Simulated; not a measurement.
# LaBPd3: where the electrons are, part 2 of 2

Aim: see in LaBPd3 how the density differs from that of free atoms, which states sit where, how the density follows a moved atom and how the functional moves the density. The geometry is as listed and is not relaxed.

DFT PBE, scalar-relativistic, plane waves, PAW. The steps go on from the part before.

### 5 Moving Pd5 by 0.10 Å

The shift is (0.082, 0.012, 0.056) Å; all periodic copies of the atom move with it.

File input.yaml:

```yaml
crystal:
  lattice:
    - [4.229, 0.0, 0.0]
    - [0.0, 4.229, 0.0]
    - [0.0, 0.0, 4.229]
  atoms:
    - { symbol: La, position: [0.0, 0.0, 0.0] }
    - { symbol: B, position: [0.5, 0.5, 0.5] }
    - { symbol: Pd, position: [0.0, 0.5, 0.5] }
    - { symbol: Pd, position: [0.5, 0.0, 0.5] }
    - { symbol: Pd, position: [0.5194106126, 0.5029014496, 0.013189198] }
basis:
  ecutwfc: 420
  fft_grid_basis: typed
kpoints:
  mp_grid: { grid: [8, 8, 8] }
hamiltonian:
  xc: pbe
  pseudopotentials: { kind: paw }
scf:
  occupations: { method: gaussian, width: 0.05 }
output:
  forces: true
  stress: true
  eigenvalues: true
  bader: true
  write_density: true
  volumetric_format: npy
```

Run with:

```console
$ dft run input.yaml --threads 2 --pin off --max-ram 4096MiB --backend cpu --events-out ev --progress --plain --runs-dir out
```

The program printed:

```text
Warning: RAYON_NUM_THREADS=2 ignored (pool sized by the plan → 2); use --threads N
Engine: dft, aarch64-unknown-linux-gnu
Pseudopotentials: kind: paw
Pseudopotential: La, paw, valence charge 11, recommended cutoff 420 eV (normal), La.paw
Pseudopotential: B, paw, valence charge 3, recommended cutoff 420 eV (normal), B.paw
Pseudopotential: Pd, paw, valence charge 18, recommended cutoff 420 eV (normal), Pd.paw
Functional definition: PBE
  parameter kappa = 0.804
  parameter beta = 0.06672455060314922
  exchange = pbe_x(kappa = kappa, mu = beta*pi^2/3)
  correlation = pbe_c(beta = beta)
Crystal: 5 atoms, lattice volume = 75.633 Å³
Basis set: ecut = 420 eV, 1419 PW (Γ), exchange–correlation on 60×60×60 points (8 copies of the dense FFT grid, shifted against one another)
Bands: 41, of which v1, the nominal top of the filled ones, is band 34 counted from 1 (33 counted from 0)
Symmetry: 1 space group operations
Space group: P1 (ITA 1), of the structure as read, at distance tolerance 4.2e-5 Å
k-points: 260 of 512 (time reversal used)
Non-local potential: La, projectors of the file, l = 0: 3, l = 1: 2, l = 2: 2, l = 3: 3
Non-local potential: B, projectors of the file, l = 0: 2, l = 1: 2, l = 2: 1
Non-local potential: Pd, projectors of the file, l = 0: 2, l = 1: 2, l = 2: 2, l = 3: 1
PAW form: soft (Blöchl's): semilocal exchange-correlation on the pseudo side does not see the compensation charge
PAW one-centre angular grid: La, 590 points (default); XC on 64 Gauss nodes
PAW one-centre angular grid: B, 110 points (default); XC on 64 Gauss nodes
PAW one-centre angular grid: Pd, 590 points (default); XC on 64 Gauss nodes
Initial density: superposition of atomic densities (neutral atoms: chi_scale 0, normalization atom), corrected by the library's trained network
Initial wavefunctions: pseudopotential atomic-orbital guess
Functional: x = pbe(κ = 0.804, μ = 0.2195149727645171), c = pbe(β = 0.06672455060314922)
SCF iter   1: F=—  HF=-27326.664909 eV  |F-HF|=—  |Δ(HF+E_count)|=         —  Δρ=3.75e-3  dr2=9.65e-3  ethr=1.77e-3  ⟨swp⟩=5.0  Hψ=37435  notcnv=0  defer=10
preconditioner: auto → Kerker (q_TF=auto, 2.680 Å⁻¹)  [metal: Δε(μ)=0.001 eV  Ē_g=7.687 eV  σ=0.050 eV  W_gap=0.01  n_scr=26 (ndim 8)  ℏωp=27.7 eV  f_vac=0.000  D(μ)=4.82/eV (n_scr^D=56)]
SCF iter   2: F=—  HF=-27326.662780 eV  |F-HF|=—  |Δ(HF+E_count)|=   2.13e-3  Δρ=1.70e-3  dr2=1.46e-3  ethr=1.42e-5  ⟨swp⟩=2.9  Hψ=23472  notcnv=0  defer=576
SCF iter   3: F=—  HF=-27326.662782 eV  |F-HF|=—  |Δ(HF+E_count)|=   2.74e-6  Δρ=4.56e-4  dr2=1.11e-4  ethr=2.15e-6  ⟨swp⟩=2.0  Hψ=16900  notcnv=0  defer=576
SCF iter   4: F=—  HF=-27326.662791 eV  |F-HF|=—  |Δ(HF+E_count)|=   9.00e-6  Δρ=9.95e-5  dr2=8.74e-6  ethr=1.63e-7  ⟨swp⟩=2.1  Hψ=17549  notcnv=0  defer=576
SCF iter   5: F=—  HF=-27326.662843 eV  |F-HF|=—  |Δ(HF+E_count)|=   5.21e-5  Δρ=2.44e-5  dr2=5.00e-7  ethr=1.29e-8  ⟨swp⟩=2.4  Hψ=17193  notcnv=0  defer=576
SCF iter   6: F=-27326.662843 eV  HF=-27326.662843 eV  |F-HF|=8.44e-10  |Δ(HF+E_count)|=   2.39e-8  Δρ=4.18e-6  dr2=9.40e-9  ethr=1.47e-10  ⟨swp⟩=10.0  Hψ=47959  notcnv=0
SCF 1 converged in 6 iterations: F = -27326.662843 eV  dr2 = 9.40e-9
SCF converged after 6 iterations
Free energy (F): -27326.662843 eV
Harris-Foulkes:  -27326.662843 eV  (|F-HF|=8.44e-10)
Internal energy: -27326.656767 eV  (E = F + TS)
E sigma→0 (E₀):  -27326.659805 eV
Entropy (-TS):   -0.006076 eV (-1.215 meV/atom)
Fermi energy:    19.104864 eV
--- Per-component energies (eV) ---
  E_band       = -446.592297
  E_kinetic    = 1797.792796
  E_local      = -6648.008382  (includes V_loc(G=0)·N_el)
  E_nonlocal   = 757.159177
  E_hartree    = 2767.255061
  E_xc         = -684.689396
  E_vxc        = -830.273791  (∫ρ·V_xc dr)
  E_paw        = -16747.353260  (= ΣΔE_a)
  E_vpaw       = -1057.769407  (= ΣTr[D̂ρ^β])
  E_aug_tail   = 0.000669  (compensation charges beyond the density's cutoff)
  E_ewald      = -8568.813433
  E_smearing   = -0.006076  (= −TS)
  E_closure    = -0.000000  (closes the sum)
  Σ components = -27326.662843   (vs F -27326.662843, Δ=0.00e0)
--- Forces (eV/Å), atoms counted from 1 ---
  atom   1  La     0.31537955     0.04778066    -0.05162667
  atom   2  B     -0.11094996    -0.01634654     0.66792861
  atom   3  Pd     0.10857394    -0.00050391     0.07598600
  atom   4  Pd     0.00271504     0.01564988     0.06994517
  atom   5  Pd    -0.31576004    -0.04658602    -0.76220712
  max |Σ_I F_I| component: 4.15e-5 eV/Å
--- Stress (GPa, compression-positive) ---
       22.045451       0.059683      -0.090050
        0.059683      21.951036      -0.014447
       -0.090050      -0.014447      22.254180
  P = ⅓ Tr σ = 22.0836 GPa (220.836 kbar)
--- Band table (eV; the first three rows and the last of 260) ---
  k-point 0: bands = ["-66.2884", "-66.2711", "-66.2673", "-32.2024", "-32.1964", "-32.1933", "-31.9511", "-31.9491", "-31.9440", "-31.9435", "-31.9422", "-31.9406", "-13.4014", "2.8000", "2.8019", "2.8053", "8.3451", "13.3019", "13.3090", "13.3841", "13.3867", "13.3959", "13.4508", "15.3834", "15.3907", "15.4151", "15.8611", "15.9010", "17.0272", "17.0714", "17.1260", "17.1858", "17.5353", "17.5497", "17.6322", "20.9879", "21.0067", "21.1826", "21.1838", "21.1973", "21.4401"]
  k-point 1: bands = ["-66.2878", "-66.2717", "-66.2673", "-32.2028", "-32.1931", "-32.1920", "-31.9524", "-31.9522", "-31.9450", "-31.9436", "-31.9415", "-31.9404", "-13.3970", "2.7289", "2.7932", "2.7951", "8.4661", "13.4118", "13.4223", "13.4337", "13.4605", "13.4756", "13.6282", "15.3234", "15.3596", "15.4602", "15.4736", "15.9003", "16.5243", "16.5473", "16.9699", "17.1861", "17.3550", "18.1628", "18.1840", "20.9423", "21.1685", "21.1874", "21.1964", "21.2880", "21.4629"]
  k-point 2: bands = ["-66.2860", "-66.2734", "-66.2674", "-32.2020", "-32.1896", "-32.1855", "-31.9589", "-31.9550", "-31.9487", "-31.9436", "-31.9412", "-31.9393", "-13.3863", "2.5529", "2.7767", "2.7787", "8.7907", "13.5474", "13.6426", "13.6754", "13.7287", "13.7432", "14.0748", "14.4345", "15.1379", "15.5722", "15.5792", "15.8870", "15.8890", "15.8981", "16.7226", "16.9947", "17.1867", "18.7994", "18.8166", "20.8162", "21.1299", "21.2154", "21.2226", "21.5012", "21.5185"]
  k-point 259: bands = ["-66.2793", "-66.2755", "-66.2720", "-32.2903", "-32.1282", "-32.1246", "-32.0060", "-32.0048", "-32.0001", "-31.9053", "-31.9043", "-31.9016", "-13.3491", "2.5615", "2.5633", "2.5659", "11.6587", "11.6700", "11.6751", "12.1331", "14.2717", "14.5200", "14.5375", "14.5517", "14.9424", "14.9643", "14.9646", "15.7709", "15.7886", "16.9830", "16.9932", "17.0028", "19.2233", "19.2281", "19.2431", "20.6330", "20.6373", "20.6461", "21.4299", "21.4674", "21.4704"]
--- Bader charges: 5 sites ---
  site symbol  charge [e]  shift [e]
     0     La      1.4982     0.0000
     1      B     -0.0386     0.0190
     2     Pd     -0.4863     0.0063
     3     Pd     -0.4861     0.0063
     4     Pd     -0.4872     0.0064
  estimated error of the sums over rays = 5.2e-4 e
```

Wall time 1.8 min (2 threads of Arm Neoverse N1, shared host); peak memory 0.76 GiB.

Change of the density less the rigid motion of the neutral atom's own density.

About 0.12 e is rearranged in the cell. The largest gain outside the cores, 0.06 e/Å³, lies at the edge of the Pd core regions, and the largest loss, 0.05 e/Å³, at the edge of the Pd core regions.

The force on it changes by 0.69 eV/Å along the move, against it: a stiffness of about 6.9 eV/Å² for this sublattice shift.

### 6 The same cell with PBEsol

File input.yaml:

```yaml
crystal:
  lattice:
    - [4.229, 0.0, 0.0]
    - [0.0, 4.229, 0.0]
    - [0.0, 0.0, 4.229]
  atoms:
    - { symbol: La, position: [0.0, 0.0, 0.0] }
    - { symbol: B, position: [0.5, 0.5, 0.5] }
    - { symbol: Pd, position: [0.0, 0.5, 0.5] }
    - { symbol: Pd, position: [0.5, 0.0, 0.5] }
    - { symbol: Pd, position: [0.5, 0.5, 0.0] }
basis:
  ecutwfc: 420
  fft_grid_basis: typed
kpoints:
  mp_grid: { grid: [8, 8, 8] }
hamiltonian:
  xc: pbesol
  pseudopotentials: { kind: paw }
scf:
  occupations: { method: gaussian, width: 0.05 }
output:
  forces: true
  stress: true
  eigenvalues: true
  bader: true
  write_density: true
  volumetric_format: npy
```

Run with:

```console
$ dft run input.yaml --threads 2 --pin off --max-ram 4096MiB --backend cpu --events-out ev --progress --plain --runs-dir out
```

The program printed:

```text
Warning: RAYON_NUM_THREADS=2 ignored (pool sized by the plan → 2); use --threads N
[... 5 set-up lines as earlier in the session ...]
Functional definition: PBEsol
  exchange = pbesol_x
  correlation = pbesol_c
Crystal: 5 atoms, lattice volume = 75.633 Å³
Basis set: ecut = 420 eV, 1419 PW (Γ), exchange–correlation on 60×60×60 points (8 copies of the dense FFT grid, shifted against one another)
Bands: 41, of which v1, the nominal top of the filled ones, is band 34 counted from 1 (33 counted from 0)
[... 2 set-up lines as earlier in the session ...]
k-points: 35 of 512
[... 4 set-up lines as earlier in the session ...]
PAW frozen core: La, regenerated for the run's functional, and the local potential with it (the file was generated under x = pbe(κ = 0.804, μ = 0.2195149727645171), c = pbe(β = 0.06672455060314922))
PAW frozen core: B, regenerated for the run's functional, and the local potential with it (the file was generated under x = pbe(κ = 0.804, μ = 0.2195149727645171), c = pbe(β = 0.06672455060314922))
PAW frozen core: Pd, regenerated for the run's functional, and the local potential with it (the file was generated under x = pbe(κ = 0.804, μ = 0.2195149727645171), c = pbe(β = 0.06672455060314922))
[... 5 set-up lines as earlier in the session ...]
Functional: x = pbesol(κ = 0.804, μ = 0.12345679012345678), c = pbesol(β = 0.046)
SCF iter   1: F=—  HF=-27036.396077 eV  |F-HF|=—  |Δ(HF+E_count)|=         —  Δρ=1.24e-2  dr2=1.46e-1  ethr=1.77e-3  ⟨swp⟩=5.1  Hψ=5008  notcnv=0  defer=1
preconditioner: auto → Kerker (q_TF=auto, 2.680 Å⁻¹)  [metal: Δε(μ)=0.040 eV  Ē_g=7.629 eV  σ=0.050 eV  W_gap=0.38  n_scr=26 (ndim 8)  ℏωp=27.7 eV  f_vac=0.000  D(μ)=4.90/eV (n_scr^D=56)]
SCF iter   2: F=—  HF=-27036.369232 eV  |F-HF|=—  |Δ(HF+E_count)|=   2.68e-2  Δρ=3.81e-3  dr2=1.49e-2  ethr=2.14e-4  ⟨swp⟩=2.4  Hψ=2931  notcnv=0  defer=69
SCF iter   3: F=—  HF=-27036.366299 eV  |F-HF|=—  |Δ(HF+E_count)|=   2.93e-3  Δρ=1.09e-3  dr2=1.05e-3  ethr=2.20e-5  ⟨swp⟩=2.0  Hψ=2433  notcnv=0  defer=69
SCF iter   4: F=—  HF=-27036.366082 eV  |F-HF|=—  |Δ(HF+E_count)|=   2.18e-4  Δρ=1.91e-4  dr2=2.84e-5  ethr=1.55e-6  ⟨swp⟩=2.0  Hψ=2143  notcnv=0  defer=69
SCF iter   5: F=—  HF=-27036.366133 eV  |F-HF|=—  |Δ(HF+E_count)|=   5.12e-5  Δρ=5.33e-5  dr2=2.16e-6  ethr=4.18e-8  ⟨swp⟩=2.0  Hψ=2457  notcnv=0  defer=69
SCF iter   6: F=-27036.366132 eV  HF=-27036.366132 eV  |F-HF|=4.70e-8  |Δ(HF+E_count)|=   3.57e-7  Δρ=1.04e-5  dr2=7.68e-8  ethr=1.47e-10  ⟨swp⟩=9.3  Hψ=7403  notcnv=0
SCF 1 converged in 6 iterations: F = -27036.366132 eV  dr2 = 7.68e-8
SCF converged after 6 iterations
Free energy (F): -27036.366132 eV
Harris-Foulkes:  -27036.366132 eV  (|F-HF|=4.70e-8)
Internal energy: -27036.359924 eV  (E = F + TS)
E sigma→0 (E₀):  -27036.363028 eV
Entropy (-TS):   -0.006209 eV (-1.242 meV/atom)
Fermi energy:    18.939203 eV
--- Per-component energies (eV) ---
  E_band       = -455.621695
  E_kinetic    = 1795.490671
  E_local      = -6642.218556  (includes V_loc(G=0)·N_el)
  E_nonlocal   = 765.301700
  E_hartree    = 2756.610062
  E_xc         = -679.867113
  E_vxc        = -827.432415  (∫ρ·V_xc dr)
  E_paw        = -16460.453016  (= ΣΔE_a)
  E_vpaw       = -1059.959544  (= ΣTr[D̂ρ^β])
  E_aug_tail   = 0.000681  (compensation charges beyond the density's cutoff)
  E_ewald      = -8572.316146
  E_core_change = 1.091793  (= ΣΔE_core)
  E_smearing   = -0.006209  (= −TS)
  E_closure    = 0.000000  (closes the sum)
  Σ components = -27036.366132   (vs F -27036.366132, Δ=0.00e0)
--- Forces (eV/Å), atoms counted from 1 ---
  atom   1  La    -0.00000000     0.00000000     0.00000000
  atom   2  B      0.00000000    -0.00000000    -0.00000000
  atom   3  Pd     0.00000000     0.00000000    -0.00000000
  atom   4  Pd     0.00000000    -0.00000000     0.00000000
  atom   5  Pd     0.00000000    -0.00000000    -0.00000000
  max |Σ_I F_I| component: 2.86e-28 eV/Å
--- Stress (GPa, compression-positive) ---
       14.627344      -0.000000       0.000000
        0.000000      14.627344       0.000000
        0.000000       0.000000      14.627344
  P = ⅓ Tr σ = 14.6273 GPa (146.273 kbar)
--- Band table (eV; the first three rows and the last of 35) ---
  k-point 0: bands = ["-66.3719", "-66.3537", "-66.3537", "-32.3061", "-32.3061", "-32.3061", "-32.0472", "-32.0472", "-32.0472", "-32.0449", "-32.0449", "-32.0449", "-13.4955", "2.7183", "2.7183", "2.7183", "8.1691", "13.1335", "13.1335", "13.2174", "13.2174", "13.2174", "13.2534", "15.2472", "15.2472", "15.2472", "15.7343", "15.7343", "16.9132", "17.0337", "17.0337", "17.0337", "17.3035", "17.3035", "17.3035", "20.8422", "20.8422", "21.0437", "21.0437", "21.0437", "21.3018"]
  k-point 1: bands = ["-66.3713", "-66.3543", "-66.3537", "-32.3050", "-32.3050", "-32.3040", "-32.0495", "-32.0478", "-32.0478", "-32.0454", "-32.0454", "-32.0451", "-13.4911", "2.6400", "2.7113", "2.7113", "8.2918", "13.2459", "13.2609", "13.2658", "13.2878", "13.2878", "13.4326", "15.1772", "15.2408", "15.3069", "15.3069", "15.7340", "16.3646", "16.3646", "16.8241", "17.0339", "17.1868", "17.9837", "17.9837", "20.7990", "21.0228", "21.0470", "21.0470", "21.1303", "21.3252"]
  k-point 2: bands = ["-66.3696", "-66.3560", "-66.3537", "-32.3024", "-32.3024", "-32.2987", "-32.0553", "-32.0499", "-32.0499", "-32.0459", "-32.0459", "-32.0454", "-13.4802", "2.4598", "2.6944", "2.6944", "8.6211", "13.3989", "13.4837", "13.4837", "13.5586", "13.5621", "13.8861", "14.2672", "14.9924", "15.4242", "15.4242", "15.7109", "15.7109", "15.7218", "16.5726", "16.8229", "17.0345", "18.6472", "18.6472", "20.6786", "20.9764", "21.0742", "21.0742", "21.3653", "21.3824"]
  k-point 34: bands = ["-66.3598", "-66.3598", "-66.3598", "-32.3990", "-32.2361", "-32.2361", "-32.1039", "-32.1039", "-32.1039", "-32.0047", "-32.0047", "-32.0047", "-13.4425", "2.4745", "2.4745", "2.4745", "11.4810", "11.4810", "11.4810", "11.9729", "14.1075", "14.3631", "14.3631", "14.3631", "14.7995", "14.7995", "14.7995", "15.6369", "15.6369", "16.8520", "16.8520", "16.8520", "19.0674", "19.0674", "19.0674", "20.4498", "20.4498", "20.4498", "21.2917", "21.3365", "21.3365"]
--- Bader charges: 5 sites ---
  site symbol  charge [e]  shift [e]
     0     La      1.4919     0.0000
     1      B      0.0113     0.0176
     2     Pd     -0.5011     0.0059
     3     Pd     -0.5011     0.0059
     4     Pd     -0.5011     0.0059
  estimated error of the sums over rays = 3.6e-4 e
```

It took 31 s on 2 threads of Arm Neoverse N1, shared host; peak memory 0.4 GiB.

### 7 Summary of results

The summary covers parts 1 to 2.

```
                          quantity                                          value
                   gap on the mesh                                   none (metal)
                          pressure                                       21.8 GPa
                     Bader charges                  La +1.50, B -0.04, Pd -0.48 e
     the states at the Fermi level     Pd 4d (40 %), B 2p (35 %) and La 5d (20 %)
stiffness against the shift of Pd5                                      6.9 eV/Å²
                       with PBEsol  gap none (metal), 14.6 GPa, 31 s against 34 s
```

B–Pd (2.11 Å): Δρ is +0.01 e/Å³ at the midpoint, with little build-up between the atoms. La–Pd (2.99 Å): Δρ is +0.02 e/Å³ at the midpoint. Spin-orbit coupling is left out for La.
